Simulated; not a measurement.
# Ga2O3: La on a Ga site, part 2 of 4

What does La on a Ga site do to the electrons of Ga2O3? The defect is relaxed in a supercell and its densities are compared with the perfect crystal's.

DFT PBE, scalar-relativistic, plane waves, PAW. The steps go on from the part before.

### 3 Relaxing the defect cell


Input file input.yaml:

```yaml
crystal:
  lattice:
    - [-4.997398, -2.885249, 4.48355]
    - [4.997398, -2.885249, 4.48355]
    - [0.0, 5.770499, 4.48355]
  atoms:
    - { symbol: La, position: [0.8538147403, 0.3568446068, 0.3551416409], spin: 0.5 }
    - { symbol: Ga, position: [0.355586, 0.855586, 0.355586] }
    - { symbol: Ga, position: [0.355586, 0.355586, 0.855586] }
    - { symbol: Ga, position: [0.855586, 0.855586, 0.855586] }
    - { symbol: Ga, position: [0.6416068827, 0.1487423175, 0.1460944394] }
    - { symbol: Ga, position: [0.144414, 0.644414, 0.144414] }
    - { symbol: Ga, position: [0.144414, 0.144414, 0.644414] }
    - { symbol: Ga, position: [0.644414, 0.644414, 0.644414] }
    - { symbol: Ga, position: [0.1483412852, 0.1456851183, 0.1426695541] }
    - { symbol: Ga, position: [0.6451035534, 0.6407747618, 0.1446617158] }
    - { symbol: Ga, position: [0.6433888123, 0.1430030435, 0.6401541561] }
    - { symbol: Ga, position: [0.144414, 0.644414, 0.644414] }
    - { symbol: Ga, position: [0.355586, 0.355586, 0.355586] }
    - { symbol: Ga, position: [0.855586, 0.855586, 0.355586] }
    - { symbol: Ga, position: [0.855586, 0.355586, 0.855586] }
    - { symbol: Ga, position: [0.355586, 0.855586, 0.855586] }
    - { symbol: O, position: [0.7484270895, 0.4030141943, 0.1002034968] }
    - { symbol: O, position: [0.25, 0.901584, 0.098416] }
    - { symbol: O, position: [0.25, 0.401584, 0.598416] }
    - { symbol: O, position: [0.75, 0.901584, 0.598416] }
    - { symbol: O, position: [0.9069145621, 0.0978619632, 0.2524868254] }
    - { symbol: O, position: [0.401584, 0.598416, 0.25] }
    - { symbol: O, position: [0.401584, 0.098416, 0.75] }
    - { symbol: O, position: [0.901584, 0.598416, 0.75] }
    - { symbol: O, position: [0.5980814331, 0.2493502145, 0.3938790513] }
    - { symbol: O, position: [0.098416, 0.75, 0.401584] }
    - { symbol: O, position: [0.098416, 0.25, 0.901584] }
    - { symbol: O, position: [0.598416, 0.75, 0.901584] }
    - { symbol: O, position: [0.25, 0.098416, 0.401584] }
    - { symbol: O, position: [0.7467350514, 0.6038710347, 0.3941267811], spin: 0.5 }
    - { symbol: O, position: [0.75, 0.098416, 0.901584] }
    - { symbol: O, position: [0.25, 0.598416, 0.901584] }
    - { symbol: O, position: [0.401584, 0.25, 0.098416] }
    - { symbol: O, position: [0.901584, 0.75, 0.098416] }
    - { symbol: O, position: [0.9009920624, 0.2447756808, 0.605166681], spin: 0.5 }
    - { symbol: O, position: [0.401584, 0.75, 0.598416] }
    - { symbol: O, position: [0.0963188102, 0.4118093475, 0.257601209], spin: 0.5 }
    - { symbol: O, position: [0.598416, 0.901584, 0.25] }
    - { symbol: O, position: [0.598416, 0.401584, 0.75] }
    - { symbol: O, position: [0.098416, 0.901584, 0.75] }
magnetization:
  spin_polarized: true
basis:
  ecutwfc: 420
  fft_grid_basis: typed
kpoints:
  mp_grid: { grid: [3, 3, 3] }
hamiltonian:
  xc: pbe
  pseudopotentials: { kind: paw }
scf:
  occupations: { method: gaussian, width: 0.05 }
output:
  forces: true
  stress: false
  eigenvalues: false
  bader: false
  write_density: false
  volumetric_format: npy
  populations: true
relax:
  adjacent_minimum: "off"
  max_steps: 25
  f_tol: 0.05
```

The run is started by

```
dft run input.yaml --threads 4 --pin off --max-ram 10240MiB --backend cpu --events-out ev --progress --plain --runs-dir out
```

The program printed:

```text
settings of this run that can trade accuracy for cost: output.eigenvalues: false. Do not mix this run's numbers with those of runs without the same settings; the input reference describes each key
Warning: RAYON_NUM_THREADS=4 ignored (pool sized by the plan → 4); use --threads N
La: projections on atomic orbitals take those of the free atom [Kr 4d10] 4f0 5s2 5p6 5d1 6s2, of charge +0.00 (hamiltonian.pseudopotentials.projection_atoms); the dataset's partial waves leave at most 1.9e-5 of an orbital's norm unspanned inside its sphere
Engine: dft, x86_64-unknown-linux-gnu
[... 1 set-up line as earlier in the session ...]
Pseudopotential: La, paw, valence charge 11, recommended cutoff 420 eV (normal), La.paw
[... 3 set-up lines as earlier in the session ...]
  parameter kappa = 0.804
  parameter beta = 0.06672455060314922
  exchange = pbe_x(kappa = kappa, mu = beta*pi^2/3)
  correlation = pbe_c(beta = beta)
Crystal: 40 atoms, lattice volume = 387.883 Å³
Basis set: ecut = 420 eV, 7599 PW (Γ), exchange–correlation on 100×100×100 points (8 copies of the dense FFT grid, shifted against one another)
Bands: 216, of which v1, the nominal top of the filled ones, is band 175 counted from 1 (174 counted from 0)
Symmetry: 1 space group operations
Space group: P1 (ITA 1), of the structure as read, at distance tolerance 7.3e-5 Å
Magnetic group: BNS 1.1 (UNI 1), of the structure as read, at distance tolerance 7.3e-5 Å
k-points: 14 of 27 (time reversal used)
Non-local potential: La, projectors of the file, l = 0: 3, l = 1: 2, l = 2: 2, l = 3: 3
Non-local potential: Ga, projectors of the file, l = 0: 2, l = 1: 2, l = 2: 3, l = 3: 1
Non-local potential: O, projectors of the file, l = 0: 2, l = 1: 2, l = 2: 1
PAW form: soft (Blöchl's): semilocal exchange-correlation on the pseudo side does not see the compensation charge
PAW one-centre angular grid: La, 590 points (default); XC on 64 Gauss nodes
PAW one-centre angular grid: Ga, 590 points (default); XC on 64 Gauss nodes
PAW one-centre angular grid: O, 110 points (default); XC on 64 Gauss nodes
Initial density: superposition of atomic densities (chi_scale 0.1, normalization cell, long waves kept (reshape's long-wave potential 0.08 eV rms))
Starting moments: Σ|m| = 2 μB on 4 of 40 sites
Initial wavefunctions: pseudopotential atomic-orbital guess
Functional: x = pbe(κ = 0.804, μ = 0.2195149727645171), c = pbe(β = 0.06672455060314922)
SCF iter   1: F=—  HF=-76626.447398 eV  |F-HF|=—  |Δ(HF+E_count)|=         —  Δρ=6.50e-2 (↑6.15e-2 ↓6.50e-2)  dr2=6.62e1  dr2_m=4.95e-1  M=0.000 μB ∫|m|=0.482 μB  β_m=0.30  ethr=3.10e-3  ⟨swp⟩=5.2  Hψ=23794  notcnv=0  defer=467
Mixer restart at iter 1: flushing history
preconditioner: auto → Resta (q_TF=auto, 2.682 Å⁻¹)  ε∞=5.0  [insulator: Δε(μ)=1.620 eV  Ē_g=17.536 eV  σ=0.050 eV  W_gap=1.00  n_scr=134 (ndim 8)  ℏωp=35.3 eV  f_vac=0.000  D(μ)=0.00/eV (n_scr^D=0)  ε∞_Penn≈5.0]
spin=Collinear: Resta preconditioning applied to the charge; magnetization (m = ρ↑ − ρ↓) channel mixes plain (no charge-response kernel on spin).
SCF iter   2: F=—  HF=-76617.998973 eV  |F-HF|=—  |Δ(HF+E_count)|=    8.45e0  Δρ=4.08e-2 (↑3.74e-2 ↓4.08e-2)  dr2=1.67e1  dr2_m=2.77e-1  M=0.000 μB ∫|m|=0.313 μB  β_m=0.42  ethr=3.10e-3  ⟨swp⟩=3.8  Hψ=12188  notcnv=0  defer=994
SCF iter   3: F=—  HF=-76619.934032 eV  |F-HF|=—  |Δ(HF+E_count)|=    1.94e0  Δρ=1.92e-2 (↑1.71e-2 ↓1.92e-2)  dr2=4.32e0  dr2_m=7.68e-2  M=0.000 μB ∫|m|=0.172 μB  β_m=0.53  ethr=3.10e-3  ⟨swp⟩=3.0  Hψ=8166  notcnv=0  defer=994
SCF iter   4: F=—  HF=-76620.311018 eV  |F-HF|=—  |Δ(HF+E_count)|=   3.77e-1  Δρ=4.85e-3 (↑4.85e-3 ↓4.43e-3)  dr2=4.13e-1  dr2_m=3.37e-3  M=0.000 μB ∫|m|=0.056 μB  β_m=0.58  ethr=1.23e-3  ⟨swp⟩=3.0  Hψ=10699  notcnv=0  defer=986
SCF iter   5: F=—  HF=-76620.250234 eV  |F-HF|=—  |Δ(HF+E_count)|=   6.08e-2  Δρ=2.59e-3 (↑2.59e-3 ↓2.34e-3)  dr2=8.03e-2  dr2_m=2.25e-4  M=0.000 μB ∫|m|=0.019 μB  β_m=0.79  ethr=1.18e-4  ⟨swp⟩=3.0  Hψ=11536  notcnv=0  defer=988
SCF iter   6: F=—  HF=-76620.293960 eV  |F-HF|=—  |Δ(HF+E_count)|=         —  Δρ=9.90e-4 (↑9.85e-4 ↓9.90e-4)  dr2=1.22e-2  dr2_m=4.46e-6  M=0.000 μB ∫|m|=0.002 μB  β_m=0.79  ethr=2.29e-5  ⟨swp⟩=2.0  Hψ=11077  notcnv=0  defer=988
Mixer restart at iter 6: flushing history
SCF iter   7: F=—  HF=-76620.295001 eV  |F-HF|=—  |Δ(HF+E_count)|=   1.04e-3  Δρ=7.68e-4 (↑7.68e-4 ↓7.64e-4)  dr2=7.04e-3  dr2_m=7.20e-7  M=0.000 μB ∫|m|=0.001 μB  β_m=0.64  ethr=3.48e-6  ⟨swp⟩=2.0  Hψ=10942  notcnv=0  defer=988
SCF iter   8: F=—  HF=-76620.293399 eV  |F-HF|=—  |Δ(HF+E_count)|=   1.60e-3  Δρ=1.76e-4 (↑1.76e-4 ↓1.74e-4)  dr2=5.88e-4  dr2_m=4.91e-7  M=0.000 μB ∫|m|=0.001 μB  β_m=0.82  ethr=2.01e-6  ⟨swp⟩=2.1  Hψ=10686  notcnv=0  defer=988
SCF iter   9: F=—  HF=-76620.293878 eV  |F-HF|=—  |Δ(HF+E_count)|=   4.79e-4  Δρ=7.72e-5 (↑7.72e-5 ↓7.72e-5)  dr2=6.75e-5  dr2_m=5.78e-10  M=0.000 μB ∫|m|=0.000 μB  β_m=0.70  ethr=1.68e-7  ⟨swp⟩=2.0  Hψ=10920  notcnv=0  defer=988
SCF iter  10: F=-76620.293874 eV  HF=-76620.293874 eV  |F-HF|=6.86e-7  |Δ(HF+E_count)|=   4.70e-6  Δρ=2.20e-5 (↑2.20e-5 ↓2.12e-5)  dr2=6.38e-6  dr2_m=6.96e-9  M=0.000 μB ∫|m|=0.000 μB  ethr=1.79e-8  ⟨swp⟩=3.0  Hψ=18964  notcnv=0
WARN: the starting moments were not kept: the SCF closed with an absolute magnetisation of 1.0e-4 μB, where they sum to 2 μB in size (4 sites). That is at most 0.1 of that sum. Measured as dr2_m measures the in/out step, that magnetisation stands 1.1e-9 eV from none, at or under the dr2_threshold of 6.3e-5 eV: it is no larger than a step whose dr2_m would equal this threshold. The system may hold no moment; this SCF shows only that its start led to no more than that. To try another start: raise the starting moments (crystal.atoms[].spin, magnetization.per_species, magnetization.initial_magnetization, or on a non-collinear deck that types none of these the spinor_matrix: blocks that start its atoms; where the total moment is fixed, keep their sum and leave initial_magnetization as it is; typed ones take the place of any that the run laid by itself, positive ones on a crystal's lanthanoids without a Hubbard term where scf.initial_density.shell_occupations: [] is typed) or, if the notice of its spin-set hold's release reads "site moments contracting" or "site moments show no strong build", lengthen the hold (scf.mixing.spin_hold: { on: { confirm: 4 } }). Each may lead to a state that holds a moment. A second SCF, from the converged charge density, with the starting moments and any scf.initial_density.shell_occupations laid on it anew, would have followed, and was not run: the deck does not ask for one (magnetization.retry_lost_moments is false, the default). To let it run, set magnetization.retry_lost_moments: true and run the deck again, where that key's refused combinations let it; where memory then withholds it, that run's warning says so.
SCF 1 converged in 10 iterations: F = -76620.293874 eV  dr2 = 6.38e-6
relax step   1: F+E_penalty+E_count = -76620.29387437 eV  Δ(F+E_penalty+E_count) = +0.000e0 eV  max|allowed force component| = 8.176e0 eV/Å  Δτ_max = 0.0000 Å  (10 SCF iters, dr2 threshold 6.25e-5 eV, accepted)
[... 16 lines left out ...]
relax step   2: F+E_penalty+E_count = -76625.34410440 eV  Δ(F+E_penalty+E_count) = -5.050e0 eV  max|allowed force component| = 2.393e0 eV/Å  Δτ_max = 0.1949 Å  (7 SCF iters, dr2 threshold 1.00e-4 eV, accepted)
[... 12 lines left out ...]
relax step   3: F+E_penalty+E_count = -76626.52070692 eV  Δ(F+E_penalty+E_count) = -1.177e0 eV  max|allowed force component| = 1.425e0 eV/Å  Δτ_max = 0.2000 Å  (7 SCF iters, dr2 threshold 1.00e-4 eV, accepted)
[... 10 lines left out ...]
relax step   4: F+E_penalty+E_count = -76626.85835432 eV  Δ(F+E_penalty+E_count) = -3.376e-1 eV  max|allowed force component| = 1.684e-1 eV/Å  Δτ_max = 0.2000 Å  (6 SCF iters, dr2 threshold 1.00e-4 eV, accepted)
[... 12 lines left out ...]
relax step   5: F+E_penalty+E_count = -76626.89120875 eV  Δ(F+E_penalty+E_count) = -3.285e-2 eV  max|allowed force component| = 7.575e-2 eV/Å  Δτ_max = 0.0591 Å  (8 SCF iters, accepted)
[... 11 lines left out ...]
relax step   6: F+E_penalty+E_count = -76626.89247696 eV  Δ(F+E_penalty+E_count) = -1.268e-3 eV  max|allowed force component| = 1.005e-2 eV/Å  Δτ_max = 0.0062 Å  (7 SCF iters, accepted)
SCF converged after 7 iterations
Magnetization: 0.0000 μB (175.0000 up, 175.0000 down)
Absolute magnetization: 0.0000 μB (∫|ρ↑−ρ↓|, with the PAW one-centre terms)
Spin contamination: 0.0000 ħ² per cell (⟨S²⟩ above its minimum at these occupations)
Per-site moments (μB) at R_I (Å): [(5.3927308611682735e-9, 0.8985366965458967), (6.125985046009192e-10, 0.780062082882381), (5.824628906372675e-10, 0.7800762169020186), (2.3660800811774436e-10, 0.7800568604785972), (7.720686297206405e-10, 0.7813890320978789), (-1.6962797939723688e-10, 0.7778807660636632), (-6.830190471199498e-10, 0.7778635156639956), (-5.024635713676374e-10, 0.7778685118388012), (-4.1801667123143766e-10, 0.784525226497809), (9.491002636795409e-11, 0.7845365229221228), (-3.555127739823834e-10, 0.7845301379549783), (-1.5967911902709263e-11, 0.8026742328881755), (-5.0902045970493264e-11, 0.7771443899938668), (1.5467670980435015e-10, 0.7771385403572988), (-2.26126648724822e-10, 0.7771361966132424), (4.425951658230222e-10, 0.7879408069912377), (-6.911191356155905e-9, 0.7771361966132424), (-5.387251772162384e-10, 0.784525226497809), (4.8421502520842895e-9, 0.7987490837354952), (-2.0430304031696463e-9, 0.7882094594651683), (-4.906681206802395e-9, 0.7771385403572988), (-4.971198169946097e-9, 0.7882069457949034), (-1.959260326345196e-9, 0.7845301379549783), (1.1305685894207073e-9, 0.7987575416710473), (-5.513203612982775e-9, 0.7771443899938668), (3.293583965512284e-10, 0.7987537121811084), (-6.298871659028885e-10, 0.7882011892023304), (-1.4314262769067027e-9, 0.7845365229221228), (-4.121199533318278e-9, 0.7928235324179357), (-7.094695695477682e-9, 0.7778685118388012), (1.2459504068656013e-8, 0.7800568604785972), (-2.6671817058946706e-9, 0.7871779019642953), (6.323078931400956e-9, 0.7800762169020186), (-6.4347681180430805e-9, 0.7928133778810574), (-5.393675566476076e-9, 0.7778635156639956), (-1.7568681914583463e-9, 0.7871644735247567), (-7.028230955123994e-9, 0.7778807660636632), (7.313110385190232e-9, 0.780062082882381), (-5.752867447466926e-9, 0.7928118532971844), (-1.8761333538520722e-9, 0.7871637585849718)]
Free energy (F): -76626.892477 eV
Harris-Foulkes:  -76626.892477 eV  (|F-HF|=5.62e-9)
Internal energy: -76626.892477 eV  (E = F + TS)
E sigma→0 (E₀):  -76626.892477 eV
Fermi energy:    11.522942 eV
--- Per-component energies (eV) ---
  E_band       = 238.767065
  E_kinetic    = 6204.569266
  E_local      = -32785.694956  (includes V_loc(G=0)·N_el)
  E_nonlocal   = 7762.071763
  E_hartree    = 14845.477654
  E_xc         = -2937.023373
  E_vxc        = -3274.017716  (∫ρ·V_xc dr)
  E_paw        = -39205.809589  (= ΣΔE_a)
  E_vpaw       = -7359.172802  (= ΣTr[D̂ρ^β])
  E_aug_tail   = 0.058424  (compensation charges beyond the density's cutoff)
  E_ewald      = -30510.541668
  E_smearing   = -0.000000  (= −TS)
  E_closure    = -0.000000  (closes the sum)
  Σ components = -76626.892477   (vs F -76626.892477, Δ=0.00e0)
--- Forces (eV/Å), atoms counted from 1 ---
  atom   1  La    -0.00026054     0.00032442    -0.00045470
  atom   2  Ga    -0.00122587     0.00109117     0.00082839
  atom   3  Ga     0.00180218     0.00075895     0.00125748
  atom   4  Ga    -0.00047052    -0.00135831     0.00078118
  atom   5  Ga     0.00002018    -0.00024867    -0.00166799
  atom   6  Ga     0.00092938     0.00321261    -0.00060524
  atom   7  Ga     0.00227392    -0.00271845    -0.00035548
  atom   8  Ga    -0.00382591    -0.00044523    -0.00068564
  atom   9  Ga     0.00057201     0.00138345     0.00004297
  atom  10  Ga    -0.00104888    -0.00088824     0.00001720
  atom  11  Ga     0.00113127    -0.00089428     0.00020453
  atom  12  Ga    -0.00052247     0.00036545     0.01004811
  atom  13  Ga    -0.00081616    -0.00198990     0.00328187
  atom  14  Ga     0.00188709     0.00033153     0.00342304
  atom  15  Ga    -0.00078520     0.00110127     0.00304376
  atom  16  Ga    -0.00011489     0.00026731    -0.00739269
  atom  17  O     -0.00198804     0.00111253     0.00220494
  atom  18  O     -0.00065881    -0.00003986     0.00163336
  atom  19  O      0.00047559     0.00077440     0.00132273
  atom  20  O     -0.00352590    -0.00236883    -0.00032885
  atom  21  O      0.00218877     0.00163419     0.00241344
  atom  22  O      0.00027658     0.00418564    -0.00063290
  atom  23  O      0.00026481     0.00054480     0.00144985
  atom  24  O      0.00027367    -0.00058368     0.00145826
  atom  25  O      0.00021118    -0.00223226     0.00218973
  atom  26  O     -0.00047986    -0.00062054     0.00133062
  atom  27  O      0.00377274    -0.00250044    -0.00073597
  atom  28  O      0.00031076    -0.00016434     0.00188574
  atom  29  O      0.00097267     0.00359957    -0.00047493
  atom  30  O     -0.00101108    -0.00083628    -0.00386339
  atom  31  O     -0.00124397    -0.00033138    -0.00340813
  atom  32  O      0.00093659    -0.00086982    -0.00112381
  atom  33  O      0.00066587    -0.00094385    -0.00335698
  atom  34  O     -0.00372832    -0.00023956    -0.00045925
  atom  35  O      0.00094728    -0.00033818    -0.00395697
  atom  36  O      0.00025576     0.00113372    -0.00086398
  atom  37  O      0.00008735     0.00058804    -0.00336920
  atom  38  O      0.00046203     0.00166697    -0.00365115
  atom  39  O      0.00219809    -0.00278464    -0.00031466
  atom  40  O     -0.00120675    -0.00068087    -0.00116600
  max |Σ_I F_I| component: 5.07e-5 eV/Å
--- Relaxed structure (6 steps of the walk, 6 accepted, 0 SCFs on fresh bases) ---
  F+E_penalty+E_count = -76626.89247696 eV   max|allowed force component| = 1.005e-2 eV/Å
  atoms:
    - { symbol: La, position: [0.8961026770535278, 0.39651306198114467, 0.39616999668410374] }
    - { symbol: Ga, position: [0.36428374601675095, 0.8576250379027311, 0.35298824921664274] }
    - { symbol: Ga, position: [0.3572238978406131, 0.3533273850800223, 0.8643256082953984] }
    - { symbol: Ga, position: [0.852925414071999, 0.8646807127558236, 0.8572866683092776] }
    - { symbol: Ga, position: [0.6537764396291642, 0.15418250139232123, 0.15383939683453607] }
    - { symbol: Ga, position: [0.14953132623226545, 0.654337088496799, 0.13279354428634016] }
    - { symbol: Ga, position: [0.15393923023368822, 0.13312686462552237, 0.6495924913424067] }
    - { symbol: Ga, position: [0.6327267818915145, 0.6499361906776218, 0.654001602916262] }
    - { symbol: Ga, position: [0.1488513584756379, 0.13916893000824207, 0.14195900157339034] }
    - { symbol: Ga, position: [0.6418952526686357, 0.6492394109900568, 0.13883145941218733] }
    - { symbol: Ga, position: [0.6387726469345407, 0.14229578169565948, 0.6489042631493127] }
    - { symbol: Ga, position: [0.1445245660218456, 0.6449366234542866, 0.6445929095753047] }
    - { symbol: Ga, position: [0.3628797100336335, 0.35937304443081, 0.3471543386366016] }
    - { symbol: Ga, position: [0.8470866361849915, 0.8632832968970642, 0.3590291199665392] }
    - { symbol: Ga, position: [0.8589809211084374, 0.34748400733149565, 0.8629476615664401] }
    - { symbol: Ga, position: [0.35504729963800896, 0.855449361775638, 0.8551110528472792] }
    - { symbol: O, position: [0.7466922326875, 0.40803867873686916, 0.0923030783543522] }
    - { symbol: O, position: [0.2507421575830864, 0.8992133758976262, 0.09596119008912268] }
    - { symbol: O, position: [0.23336260434124168, 0.3985499724962667, 0.5823315209222333] }
    - { symbol: O, position: [0.745817786890437, 0.9019758247062772, 0.6069049834086377] }
    - { symbol: O, position: [0.9076430986840804, 0.092639998140507, 0.24674266204298004] }
    - { symbol: O, position: [0.4015781975997491, 0.6072419739729056, 0.24588288900660976] }
    - { symbol: O, position: [0.3988178493076139, 0.09629387903321551, 0.7507995746883773] }
    - { symbol: O, position: [0.8981470633620335, 0.5826612515812317, 0.7334195637768308] }
    - { symbol: O, position: [0.5922430444154327, 0.24708788473147053, 0.4076979489384149] }
    - { symbol: O, position: [0.08225453551329898, 0.73374738261211, 0.3982155888398134] }
    - { symbol: O, position: [0.10684636989022067, 0.24621368702006344, 0.9016431879144355] }
    - { symbol: O, position: [0.5958941920044543, 0.7511395883762805, 0.8988758678599745] }
    - { symbol: O, position: [0.24247270816654692, 0.09238105204185473, 0.400267772220267] }
    - { symbol: O, position: [0.7070034084160729, 0.6392997998742173, 0.402742883995975] }
    - { symbol: O, position: [0.7413064831325612, 0.09670639535055736, 0.9133869555506424] }
    - { symbol: O, position: [0.25458255925510687, 0.5974999242459412, 0.8921045016998927] }
    - { symbol: O, position: [0.41332594818065427, 0.24171468011341557, 0.09636058279769108] }
    - { symbol: O, position: [0.9002069009821322, 0.7428714957770965, 0.09203915853790273] }
    - { symbol: O, position: [0.9026844143629164, 0.2074129831903183, 0.6389561439794635] }
    - { symbol: O, position: [0.3920352947365011, 0.7549841279984231, 0.5971602719698689] }
    - { symbol: O, position: [0.13889204602548305, 0.4030764707758932, 0.2070792620476528] }
    - { symbol: O, position: [0.5963075083303271, 0.9137305873919159, 0.24136341637812636] }
    - { symbol: O, position: [0.5919802304922828, 0.4006075104852751, 0.7425254564525745] }
    - { symbol: O, position: [0.09709774420501532, 0.8924424588550328, 0.7546517248161403] }
--- Löwdin populations: 40 sites ---
  site symbol       q [e]    m [muB]
     0     La     10.1227     0.0000
     1     Ga     11.9686     0.0000
     2     Ga     11.9686     0.0000
     3     Ga     11.9686     0.0000
     4     Ga     11.9960    -0.0000
     5     Ga     11.9896     0.0000
     6     Ga     11.9896    -0.0000
     7     Ga     11.9896    -0.0000
     8     Ga     11.9855    -0.0000
     9     Ga     11.9855     0.0000
    10     Ga     11.9855    -0.0000
    11     Ga     12.0047    -0.0000
    12     Ga     11.9822    -0.0000
    13     Ga     11.9822     0.0000
    14     Ga     11.9822    -0.0000
    15     Ga     11.9655     0.0000
    16      O      6.6242    -0.0000
    17      O      6.6321    -0.0000
    18      O      6.6452     0.0000
    19      O      6.6377    -0.0000
    20      O      6.6242    -0.0000
    21      O      6.6377    -0.0000
    22      O      6.6321    -0.0000
    23      O      6.6452     0.0000
    24      O      6.6242    -0.0000
    25      O      6.6452     0.0000
    26      O      6.6377     0.0000
    27      O      6.6321    -0.0000
    28      O      6.6428    -0.0000
    29      O      6.5613    -0.0000
    30      O      6.6468     0.0000
    31      O      6.6388    -0.0000
    32      O      6.6468     0.0000
    33      O      6.6428    -0.0000
    34      O      6.5613    -0.0000
    35      O      6.6388    -0.0000
    36      O      6.5613    -0.0000
    37      O      6.6468     0.0000
    38      O      6.6429    -0.0000
    39      O      6.6388    -0.0000
  spilling = 0.002990 (of n_electrons = 350.000000)
settings of this run that can trade accuracy for cost: output.eigenvalues: false. Do not mix this run's numbers with those of runs without the same settings; the input reference describes each key
```

Run time: 12 min. Hardware: 4 threads of Intel Xeon Platinum 8259CL at 2.50GHz (Skylake/Cascade Lake), shared host; peak memory 3.1 GiB.

```tsv
step	energy from step 1 (eV)	largest force component (eV/Å)
1	0.000	8.176
2	-5.050	2.393
3	-6.227	1.425
4	-6.564	0.168
5	-6.597	0.076
6	-6.599	0.010
```

[end of part 2 of 4]
